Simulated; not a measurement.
## CoIr: the effect of functional

Crystal: CoIr.

```xyz
2
Lattice="2.7098 0.0000 0.0000 -1.3549 2.3468 0.0000 0.0000 0.0000 4.1565" Properties=species:S:1:pos:R:3 pbc="T T T"
Ir    1.3549    0.7823    2.0783
Co    0.0000    0.0000    0.0000
```

The cell comes from a database or a generator and needn't be the stable form of this composition.

The cell isn't the ideal one: volume scaled by 1.04.

Alike in all runs:

| Quantity | Value |
| --- | --- |
| Program | unnamed code |
| Task | single point |
| Potentials or basis | built-in PAW |
| k mesh | 11 × 11 × 7 |
| Occupations | fermi-dirac, width 0.05 eV |
| Spin | collinear spin, ferromagnetic start |
| Starting moments | [0.6, 2.0] μB |

```tsv
functional	cutoff	pressure (GPa)	moment (μB)
LDA	420 eV (not typed: the program's choice for these potentials)	-21.6	1.80
PBEsol	420 eV (not typed: the program's choice for these potentials)	-14.3	2.01
r2SCAN	500 eV (not typed: the program's choice for these potentials)	?	?
```

Q: What does the run with functional r2SCAN give?

A: Pressure -7.1 GPa; moment 2.56 μB.

Caveats: the PAW data sets come from PBE, with cores solved anew for the run's functional, which leaves a small shift of forces and pressure; the magnetic or orbital state may not be the lowest (some runs).

Runs at the PBE level aren't shown here.

Wall time of the runs with 2 atoms in the input: PBEsol single point, 7.8 s; LDA single point, 8 s; r2SCAN single point, 22 s. They ran on one thread of Intel Xeon at 2.3 GHz. The times give a sense of scale, and aren't a controlled comparison. The hosts were shared, and the program was a development build.
